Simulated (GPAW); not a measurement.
# InSb3 (Pm-3m) in GPAW: further runs

The runs below take InSb3 through relaxation of cell and atoms, with PBEsol.

All numbers are computed with GPAW 26.7.0; they aren't measurements. Logs are shortened: lines on timing, memory, paths and dates and some standing lists are left out, and cuts for length are marked. The log counts tension as positive stress, the text compression.

**1. The structure**

It takes space group Pm-3m (No. 221, cubic). The conventional cell has a = 4.806 Å, b = 4.806 Å, c = 4.806 Å, α = 90.00°, β = 90.00°, γ = 90.00°. Around Sb (site symmetry 4/mmm) lie 8 Sb at 3.40 Å and 4 In at 3.40 Å. In (site symmetry m-3m) has 12 Sb at 3.40 Å as nearest neighbours.

The cell comes from a database or a generator and needn't be the stable form of this composition.

**2. Relaxation of cell and atoms, PBEsol**

run.py reads:

```python
from ase import Atoms
from ase.filters import FrechetCellFilter
from ase.io import write
from ase.optimize import BFGS
from gpaw import GPAW, PW, setup_paths

setup_paths.insert(0, '.')

atoms = Atoms(['Sb', 'Sb', 'Sb', 'In'],
              cell=[[4.806367, 0.0, 0.0],
                    [0.0, 4.806367, 0.0],
                    [0.0, 0.0, 4.806367]],
              scaled_positions=[[0.5, 0.5, 0.0],
                                [0.0, 0.5, 0.5],
                                [0.5, 0.0, 0.5],
                                [0.0, 0.0, 0.0]],
              pbc=True)

calc = GPAW(mode=PW(600),
            xc='PBEsol',
            kpts={'size': (5, 5, 5), 'gamma': True},
            occupations={'name': 'fermi-dirac', 'width': 0.05},
            nbands=45,
            convergence={'density': 1e-05, 'forces': 0.0001},
            maxiter=150,
            txt='gpaw.txt')
atoms.calc = calc
opt = BFGS(FrechetCellFilter(atoms), trajectory='relax.traj', logfile='-')
done = opt.run(fmax=0.02, steps=60)
calc.write('gs.gpw')
write('result.traj', atoms)
print('Converged:', done)
print('Cell:', atoms.cell.cellpar().round(4))
print('Volume:', round(atoms.get_volume(), 4))
print(atoms.get_scaled_positions().round(5))
```

Potentials or basis: PAW data sets generated in the run's folder for this functional, pw.

Run with:

```console
$ gpaw-setup -f PBEsol In Sb
$ OMP_NUM_THREADS=1 python run.py
```

gpaw.txt:

```text
__  _  _
 | _ |_)|_||  |
 |__||  | ||/\| - 26.7.0

Input parameters:
  mode=PW(ecut=600.0),
  convergence={'density': 1e-05, 'forces': 0.0001},
  kpts=MonkhorstPack(size=(5, 5, 5), gamma=True),
  maxiter=150,
  nbands=45,
  occupations=Occupations(name='fermi-dirac', width=0.05),
  xc=XC(name='PBEsol')

Diagonalizing LCAO Hamiltonian
Converting LCAO to pw mode
    .-----------.
   /|           |
  / |           |
 *  |           |
 |  |           |
 |Sb|           |
 |  .--Sb-------.
 | /           /
 |/     Sb    /
 In----------*

Atoms  # Å, Bohr magnetons
|   | symbol |        x |        y |        z |    initial magnetic moments |
|---|--------|----------|----------|----------|-----------------------------|
| 0 |     Sb | 2.403183 | 2.403183 | 0.000000 | ( 0.0000,  0.0000,  0.0000) |
| 1 |     Sb | 0.000000 | 2.403183 | 2.403183 | ( 0.0000,  0.0000,  0.0000) |
| 2 |     Sb | 2.403183 | 0.000000 | 2.403183 | ( 0.0000,  0.0000,  0.0000) |
| 3 |     In | 0.000000 | 0.000000 | 0.000000 | ( 0.0000,  0.0000,  0.0000) |

Unit cell  # Å
| periodic |        x |        y |        z |  lengths |    angles |
|----------|----------|----------|----------|----------|-----------|
|      yes | 4.806367 | 0.000000 | 0.000000 | 4.806367 | 90.000000 |
|      yes | 0.000000 | 4.806367 | 0.000000 | 4.806367 | 90.000000 |
|      yes | 0.000000 | 0.000000 | 4.806367 | 4.806367 | 90.000000 |

Number of symmetries: 48
Symmetry operations  # r_c * U_cc + t_c -> r_c
|    | kind |            matrix            |
|----|------|------------------------------|
|  0 |  E   |  1, 0, 0,  0, 1, 0,  0, 0, 1 |
|  1 |  σ   |  1, 0, 0,  0, 1, 0,  0, 0,-1 |
|  2 |  σ   |  1, 0, 0,  0, 0, 1,  0, 1, 0 |
|  3 |  C4  |  1, 0, 0,  0, 0, 1,  0,-1, 0 |
|  4 |  C4  |  1, 0, 0,  0, 0,-1,  0, 1, 0 |
|  5 |  σ   |  1, 0, 0,  0, 0,-1,  0,-1, 0 |
|  6 |  σ   |  1, 0, 0,  0,-1, 0,  0, 0, 1 |
|  7 |  C2  |  1, 0, 0,  0,-1, 0,  0, 0,-1 |
|  8 |  σ   |  0, 1, 0,  1, 0, 0,  0, 0, 1 |
|  9 |  C2  |  0, 1, 0,  1, 0, 0,  0, 0,-1 |
| 10 |  C3  |  0, 1, 0,  0, 0, 1,  1, 0, 0 |
| 11 |  S6  |  0, 1, 0,  0, 0, 1, -1, 0, 0 |
| 12 |  S6  |  0, 1, 0,  0, 0,-1,  1, 0, 0 |
| 13 |  C3  |  0, 1, 0,  0, 0,-1, -1, 0, 0 |
| 14 |  C4  |  0, 1, 0, -1, 0, 0,  0, 0, 1 |
| 15 |  S4  |  0, 1, 0, -1, 0, 0,  0, 0,-1 |
| 16 |  C3  |  0, 0, 1,  1, 0, 0,  0, 1, 0 |
| 17 |  S6  |  0, 0, 1,  1, 0, 0,  0,-1, 0 |
| 18 |  σ   |  0, 0, 1,  0, 1, 0,  1, 0, 0 |
| 19 |  C4  |  0, 0, 1,  0, 1, 0, -1, 0, 0 |
| 20 |  C2  |  0, 0, 1,  0,-1, 0,  1, 0, 0 |
| 21 |  S4  |  0, 0, 1,  0,-1, 0, -1, 0, 0 |
[... 197 lines left out ...]
|         19 |        -7.128 |     2.000 |
|         20 |        -4.880 |     2.000 |
|         21 |        -0.180 |     2.000 |
|         22 |        -0.180 |     2.000 |
|         23 |         2.994 |     2.000 |
|         24 |         2.994 |     2.000 |
[... 8 lines left out ...]
|         33 |        12.001 |     0.000 |
|         34 |        12.001 |     0.000 |
|        ... |               |           |
|         44 |        18.396 |     0.000 |

No gap
No difference between direct/indirect transitions

Stress tensor  # eV/Ang^3
|         x |         y |        z |
|-----------|-----------|----------|
|  0.017416 | -0.000000 | 0.000000 |
| -0.000000 |  0.017416 | 0.000000 |
|  0.000000 |  0.000000 | 0.017416 |

Forces  # eV/Ang
|       x |        y |       z |
|---------|----------|---------|
| 0.00000 | -0.00000 | 0.00000 |  # Sb   0
| 0.00000 |  0.00000 | 0.00000 |  # Sb   1
| 0.00000 | -0.00000 | 0.00000 |  # Sb   2
| 0.00000 |  0.00000 | 0.00000 |  # In   3

Interpolating wave functions to new cell

         Sb
             Sb

               Sb
       In

Atoms  # Å, Bohr magnetons
|   | symbol |        x |        y |        z |    initial magnetic moments |
|---|--------|----------|----------|----------|-----------------------------|
| 0 |     Sb | 2.399038 | 2.399038 | 0.000000 | ( 0.0000,  0.0000,  0.0000) |
| 1 |     Sb | 0.000000 | 2.399038 | 2.399038 | ( 0.0000,  0.0000,  0.0000) |
[... 48 lines left out ...]
|      yes |  0.000000 | 0.000000 | 4.718138 | 4.718138 | 90.000000 |

Number of symmetries: 48
Symmetry operations  # r_c * U_cc + t_c -> r_c
|    | kind |            matrix            |
|----|------|------------------------------|
|  0 |  E   |  1, 0, 0,  0, 1, 0,  0, 0, 1 |
|  1 |  σ   |  1, 0, 0,  0, 1, 0,  0, 0,-1 |
|  2 |  σ   |  1, 0, 0,  0, 0, 1,  0, 1, 0 |
|  3 |  C4  |  1, 0, 0,  0, 0, 1,  0,-1, 0 |
|  4 |  C4  |  1, 0, 0,  0, 0,-1,  0, 1, 0 |
|  5 |  σ   |  1, 0, 0,  0, 0,-1,  0,-1, 0 |
|  6 |  σ   |  1, 0, 0,  0,-1, 0,  0, 0, 1 |
|  7 |  C2  |  1, 0, 0,  0,-1, 0,  0, 0,-1 |
|  8 |  σ   |  0, 1, 0,  1, 0, 0,  0, 0, 1 |
|  9 |  C2  |  0, 1, 0,  1, 0, 0,  0, 0,-1 |
| 10 |  C3  |  0, 1, 0,  0, 0, 1,  1, 0, 0 |
| 11 |  S6  |  0, 1, 0,  0, 0, 1, -1, 0, 0 |
| 12 |  S6  |  0, 1, 0,  0, 0,-1,  1, 0, 0 |
| 13 |  C3  |  0, 1, 0,  0, 0,-1, -1, 0, 0 |
| 14 |  C4  |  0, 1, 0, -1, 0, 0,  0, 0, 1 |
| 15 |  S4  |  0, 1, 0, -1, 0, 0,  0, 0,-1 |
| 16 |  C3  |  0, 0, 1,  1, 0, 0,  0, 1, 0 |
| 17 |  S6  |  0, 0, 1,  1, 0, 0,  0,-1, 0 |
| 18 |  σ   |  0, 0, 1,  0, 1, 0,  1, 0, 0 |
| 19 |  C4  |  0, 0, 1,  0, 1, 0, -1, 0, 0 |
| 20 |  C2  |  0, 0, 1,  0,-1, 0,  1, 0, 0 |
| 21 |  S4  |  0, 0, 1,  0,-1, 0, -1, 0, 0 |
[... 196 lines left out ...]
|         19 |        -6.514 |     2.000 |
|         20 |        -4.613 |     2.000 |
|         21 |         0.553 |     2.000 |
|         22 |         0.553 |     2.000 |
|         23 |         3.395 |     2.000 |
|         24 |         3.395 |     2.000 |
[... 8 lines left out ...]
|         33 |        12.768 |     0.000 |
|         34 |        12.768 |     0.000 |
|        ... |               |           |
|         44 |        19.354 |     0.000 |

No gap
No difference between direct/indirect transitions

Stress tensor  # eV/Ang^3
|         x |         y |         z |
|-----------|-----------|-----------|
| -0.001426 | -0.000000 |  0.000000 |
| -0.000000 | -0.001426 |  0.000000 |
|  0.000000 |  0.000000 | -0.001426 |

Forces  # eV/Ang
|        x |        y |        z |
|----------|----------|----------|
| -0.00000 | -0.00000 |  0.00000 |  # Sb   0
|  0.00000 | -0.00000 |  0.00000 |  # Sb   1
| -0.00000 | -0.00000 | -0.00000 |  # Sb   2
|  0.00000 |  0.00000 |  0.00000 |  # In   3

Interpolating wave functions to new cell

         Sb
             Sb

               Sb
       In

Atoms  # Å, Bohr magnetons
|   | symbol |         x |         y |         z |    initial magnetic moments |
|---|--------|-----------|-----------|-----------|-----------------------------|
| 0 |     Sb |  2.362190 |  2.362190 | -0.000000 | ( 0.0000,  0.0000,  0.0000) |
| 1 |     Sb | -0.000000 |  2.362190 |  2.362190 | ( 0.0000,  0.0000,  0.0000) |
| 2 |     Sb |  2.362190 |  0.000000 |  2.362190 | ( 0.0000,  0.0000,  0.0000) |
| 3 |     In | -0.000000 | -0.000000 | -0.000000 | ( 0.0000,  0.0000,  0.0000) |

Unit cell  # Å
| periodic |         x |        y |         z |  lengths |    angles |
|----------|-----------|----------|-----------|----------|-----------|
|      yes |  4.724381 | 0.000000 | -0.000000 | 4.724381 | 90.000000 |
|      yes | -0.000000 | 4.724381 |  0.000000 | 4.724381 | 90.000000 |
|      yes |  0.000000 | 0.000000 |  4.724381 | 4.724381 | 90.000000 |

Number of symmetries: 48
Symmetry operations  # r_c * U_cc + t_c -> r_c
|    | kind |            matrix            |
|----|------|------------------------------|
|  0 |  E   |  1, 0, 0,  0, 1, 0,  0, 0, 1 |
|  1 |  σ   |  1, 0, 0,  0, 1, 0,  0, 0,-1 |
|  2 |  σ   |  1, 0, 0,  0, 0, 1,  0, 1, 0 |
|  3 |  C4  |  1, 0, 0,  0, 0, 1,  0,-1, 0 |
|  4 |  C4  |  1, 0, 0,  0, 0,-1,  0, 1, 0 |
|  5 |  σ   |  1, 0, 0,  0, 0,-1,  0,-1, 0 |
|  6 |  σ   |  1, 0, 0,  0,-1, 0,  0, 0, 1 |
|  7 |  C2  |  1, 0, 0,  0,-1, 0,  0, 0,-1 |
|  8 |  σ   |  0, 1, 0,  1, 0, 0,  0, 0, 1 |
|  9 |  C2  |  0, 1, 0,  1, 0, 0,  0, 0,-1 |
| 10 |  C3  |  0, 1, 0,  0, 0, 1,  1, 0, 0 |
| 11 |  S6  |  0, 1, 0,  0, 0, 1, -1, 0, 0 |
| 12 |  S6  |  0, 1, 0,  0, 0,-1,  1, 0, 0 |
| 13 |  C3  |  0, 1, 0,  0, 0,-1, -1, 0, 0 |
| 14 |  C4  |  0, 1, 0, -1, 0, 0,  0, 0, 1 |
| 15 |  S4  |  0, 1, 0, -1, 0, 0,  0, 0,-1 |
| 16 |  C3  |  0, 0, 1,  1, 0, 0,  0, 1, 0 |
| 17 |  S6  |  0, 0, 1,  1, 0, 0,  0,-1, 0 |
| 18 |  σ   |  0, 0, 1,  0, 1, 0,  1, 0, 0 |
| 19 |  C4  |  0, 0, 1,  0, 1, 0, -1, 0, 0 |
| 20 |  C2  |  0, 0, 1,  0,-1, 0,  1, 0, 0 |
| 21 |  S4  |  0, 0, 1,  0,-1, 0, -1, 0, 0 |
[... 216 lines left out ...]
Stress tensor  # eV/Ang^3
|        x |        y |        z |
|----------|----------|----------|
| 0.000094 | 0.000000 | 0.000000 |
| 0.000000 | 0.000094 | 0.000000 |
| 0.000000 | 0.000000 | 0.000094 |

Forces  # eV/Ang
|        x |        y |        z |
|----------|----------|----------|
| -0.00000 |  0.00000 | -0.00000 |  # Sb   0
| -0.00000 | -0.00000 | -0.00000 |  # Sb   1
| -0.00000 |  0.00000 | -0.00000 |  # Sb   2
|  0.00000 |  0.00000 |  0.00000 |  # In   3

# Writing to gs.gpw (mode='')
```

Run time: 1.9 min. Hardware: 1 thread of Arm Neoverse V1, shared host; peak memory 0.27 GiB.

What came out:

- Free energy: -17.0229 eV
- Relaxed volume: 26.36 Å³/atom
- Relaxed cell: a = 4.724 Å, b = 4.724 Å, c = 4.724 Å, α = 90.00°, β = 90.00°, γ = 90.00°
- Space group after relaxing (to 0.05 Å): Pm-3m (No. 221)
- Energy gained by relaxing: 12.8 meV/atom
- Ionic steps: 4
- Pressure after relaxing: 0.0 GPa
- Band gap on the k mesh: none (metal or under the smearing width)

Step by step:
```csv
step,energy change (eV),largest force (eV/Å),pressure (GPa),volume (Å³)
1,0.0000,0.0000,-2.79,111.03
2,-0.0096,0.0000,-2.54,110.46
3,-0.0508,0.0000,0.23,105.03
4,-0.0512,0.0000,-0.01,105.45
```

Final structure:
```
Sb In
1.0
     4.72438    0.00000    0.00000
     0.00000    4.72438    0.00000
     0.00000    0.00000    4.72438
Sb In
3 1
Direct
  0.50000 0.50000 0.00000
  0.00000 0.50000 0.50000
  0.50000 0.00000 0.50000
  0.00000 0.00000 0.00000
```

Levels at points of the mesh, in eV from the Fermi level:
| k point | band 27 | band 28 | band 29 | band 30 | band 31 | band 32 |
| --- | --- | --- | --- | --- | --- | --- |
| (0.00, 0.00, 0.00) | -3.66 | 0.45 | 0.45 | 0.45 | 1.74 | 1.74 |

Caveat: the real-space grid changes only in steps as the cell moves.

**3. Relaxation of cell and atoms, PBEsol, target pressure 2 GPa, at which the enthalpy is minimised**

run.py: that of step 2 with these lines changed.

```diff
@@ -4,2 +4,3 @@
 from ase.optimize import BFGS
+from ase.units import GPa
 from gpaw import GPAW, PW, setup_paths
@@ -27,3 +28,3 @@
 atoms.calc = calc
-opt = BFGS(FrechetCellFilter(atoms), trajectory='relax.traj', logfile='-')
+opt = BFGS(FrechetCellFilter(atoms, scalar_pressure=2 * GPa), trajectory='relax.traj', logfile='-')
 done = opt.run(fmax=0.02, steps=60)
```

Potentials or basis: PAW data sets generated in the run's folder for this functional, pw.

Run with:

```console
$ gpaw-setup -f PBEsol In Sb
$ OMP_NUM_THREADS=1 python run.py
```

Run time: 2 min. Hardware: 1 thread of Arm Neoverse V1, shared host; peak memory 0.25 GiB.

Results (log left out):

```
Free energy                                            : -17.0039 eV
Relaxed volume                                         : 25.58 Å³/atom
Relaxed cell                                           : a = 4.677 Å, b = 4.677 Å, c = 4.677 Å, α = 90.00°, β = 90.00°, γ = 90.00°
Space group after relaxing (to 0.05 Å)                 : Pm-3m (No. 221)
Energy change on relaxing (the enthalpy is what falls) : -8.1 meV/atom
Ionic steps                                            : 4
Pressure after relaxing                                : 1.9 GPa
Band gap on the k mesh                                 : none (metal or under the smearing width)
```

Step by step:
```tsv
step	energy change (eV)	largest force (eV/Å)	pressure (GPa)	volume (Å³)
1	0.0000	0.0000	-2.79	111.03
2	-0.0158	0.0000	-2.36	110.05
3	-0.0179	0.0000	2.63	101.34
4	-0.0322	0.0000	1.94	102.33
```

Final structure:
```xyz
4
Lattice="4.6773 0.0000 0.0000 0.0000 4.6773 0.0000 0.0000 0.0000 4.6773" Properties=species:S:1:pos:R:3 pbc="T T T"
Sb    2.3387    2.3387    0.0000
Sb    0.0000    2.3387    2.3387
Sb    2.3387    0.0000    2.3387
In    0.0000    0.0000    0.0000
```

Levels at points of the mesh, in eV from the Fermi level:
| k point | band 25 | band 26 | band 27 | band 28 | band 29 | band 30 | band 31 | band 32 | band 33 | band 34 |
| --- | --- | --- | --- | --- | --- | --- | --- | --- | --- | --- |
| (0.00, 0.00, 0.00) | -4.73 | -4.73 | -3.69 | 0.44 | 0.44 | 0.44 | 1.75 | 1.75 | 1.75 | 4.83 |

Caveat: the real-space grid changes only in steps as the cell moves. Spin-orbit coupling is left out, which matters for the levels of Sb.

**4. Relaxation of cell and atoms, PBEsol, target pressure 5 GPa, at which the enthalpy is minimised**

run.py: that of step 3 with these lines changed.

```diff
@@ -28,3 +28,3 @@
 atoms.calc = calc
-opt = BFGS(FrechetCellFilter(atoms, scalar_pressure=2 * GPa), trajectory='relax.traj', logfile='-')
+opt = BFGS(FrechetCellFilter(atoms, scalar_pressure=5 * GPa), trajectory='relax.traj', logfile='-')
 done = opt.run(fmax=0.02, steps=60)
```

Run with:

```console
$ gpaw-setup -f PBEsol In Sb
$ OMP_NUM_THREADS=1 python run.py
```

Run time: 2.4 min. Hardware: 1 thread of Arm Neoverse V1, shared host; peak memory 0.28 GiB.

The run converged. Its results:

```
Free energy                                            : -16.9167 eV
Relaxed volume                                         : 24.57 Å³/atom
Relaxed cell                                           : a = 4.615 Å, b = 4.615 Å, c = 4.615 Å, α = 90.00°, β = 90.00°, γ = 90.00°
Space group after relaxing (to 0.05 Å)                 : Pm-3m (No. 221)
Energy change on relaxing (the enthalpy is what falls) : +13.8 meV/atom
Ionic steps                                            : 5
Pressure after relaxing                                : 5.0 GPa
Band gap on the k mesh                                 : none (metal or under the smearing width)
```

The path:
| step | energy change (eV) | largest force (eV/Å) | pressure (GPa) | volume (Å³) |
| --- | --- | --- | --- | --- |
| 1 | 0.0000 | 0.0000 | -2.79 | 111.03 |
| 2 | -0.0243 | 0.0000 | -2.08 | 109.44 |
| 3 | 0.1174 | 0.0000 | 6.50 | 96.58 |
| 4 | 0.0488 | 0.0000 | 4.83 | 98.50 |
| 5 | 0.0552 | 0.0000 | 5.00 | 98.29 |

Final structure:
```cif
data_structure
_symmetry_space_group_name_H-M 'P 1'
_symmetry_Int_Tables_number 1
_cell_length_a 4.6150
_cell_length_b 4.6150
_cell_length_c 4.6150
_cell_angle_alpha 90.000
_cell_angle_beta 90.000
_cell_angle_gamma 90.000
_cell_volume 98.29
loop_
_atom_site_label
_atom_site_type_symbol
_atom_site_fract_x
_atom_site_fract_y
_atom_site_fract_z
_atom_site_occupancy
Sb1 Sb 0.50000 0.50000 0.00000 1
Sb2 Sb 0.00000 0.50000 0.50000 1
Sb3 Sb 0.50000 0.00000 0.50000 1
In1 In 0.00000 0.00000 0.00000 1
```

Levels at points of the mesh, in eV from the Fermi level:
```csv
k point,band 25,band 26,band 27,band 28,band 29,band 30,band 31,band 32,band 33,band 34
"(0.00, 0.00, 0.00)",-4.97,-4.97,-3.72,0.43,0.43,0.43,1.76,1.76,1.76,4.88
```

Caveat: the real-space grid changes only in steps as the cell moves. The run has no spin-orbit coupling, so splittings on Sb are missing.

**5. Relaxation of cell and atoms, PBEsol, target pressure 10 GPa, at which the enthalpy is minimised**

run.py: that of step 4 with these lines changed.

```diff
@@ -28,3 +28,3 @@
 atoms.calc = calc
-opt = BFGS(FrechetCellFilter(atoms, scalar_pressure=5 * GPa), trajectory='relax.traj', logfile='-')
+opt = BFGS(FrechetCellFilter(atoms, scalar_pressure=10 * GPa), trajectory='relax.traj', logfile='-')
 done = opt.run(fmax=0.02, steps=60)
```

Run with:

```console
$ gpaw-setup -f PBEsol In Sb
$ OMP_NUM_THREADS=1 python run.py
```

Wall time 2 min (1 thread of Arm Neoverse V1, shared host); peak memory 0.28 GiB.

It converged, with:

| Quantity | Value |
| --- | --- |
| Free energy | -16.6725 eV |
| Relaxed volume | 23.26 Å³/atom |
| Relaxed cell | a = 4.531 Å, b = 4.531 Å, c = 4.531 Å, α = 90.00°, β = 90.00°, γ = 90.00° |
| Space group after relaxing (to 0.05 Å) | Pm-3m (No. 221) |
| Energy change on relaxing (the enthalpy is what falls) | +75.1 meV/atom |
| Ionic steps | 4 |
| Pressure after relaxing | 10.0 GPa |
| Band gap on the k mesh | none (metal or under the smearing width) |

Step by step:
```csv
step,energy change (eV),largest force (eV/Å),pressure (GPa),volume (Å³)
1,0.0000,0.0000,-2.79,111.03
2,-0.0361,0.0000,-1.60,108.43
3,0.2826,0.0000,9.73,93.32
4,0.3002,0.0000,10.04,93.04
```

Final structure:
```
Sb In
1.0
     4.53130    0.00000    0.00000
     0.00000    4.53130    0.00000
     0.00000    0.00000    4.53130
Sb In
3 1
Direct
  0.50000 0.50000 0.00000
  0.00000 0.50000 0.50000
  0.50000 0.00000 0.50000
  0.00000 0.00000 0.00000
```

Levels at points of the mesh, in eV from the Fermi level:
| k point | band 26 | band 27 | band 28 | band 29 | band 30 | band 31 | band 32 | band 33 |
| --- | --- | --- | --- | --- | --- | --- | --- | --- |
| (0.00, 0.00, 0.00) | -5.30 | -3.78 | 0.42 | 0.42 | 0.42 | 1.78 | 1.78 | 1.78 |

Caveat: the real-space grid changes only in steps as the cell moves; the volume moved by over 15 % at a fixed basis, so the end points are rough. Spin-orbit coupling is left out, which matters for the levels of Sb.

**6. The runs side by side**

| cell | target pressure | gap on the mesh (eV) | pressure (GPa) |
| --- | --- | --- | --- |
| relaxed | - | none | 0.0 |
| relaxed to 2 GPa | 2 GPa | none | 1.9 |
| relaxed to 5 GPa | 5 GPa | none | 5.0 |
| relaxed to 10 GPa | 10 GPa | none | 10.0 |

Alike in all rows: task relaxation of cell and atoms; level PBEsol; potentials or basis PAW data sets generated in the run's folder for this functional, pw; no spin polarisation; k mesh 5 × 5 × 5; cutoff (eV) 600; smearing fermi-dirac 0.05 eV.

Caveats: the real-space grid changes only in steps as the cell moves; the volume moved by over 15 % at a fixed basis, so the end points are rough (some runs).

Absolute energies hang on the potentials; compare differences alone.
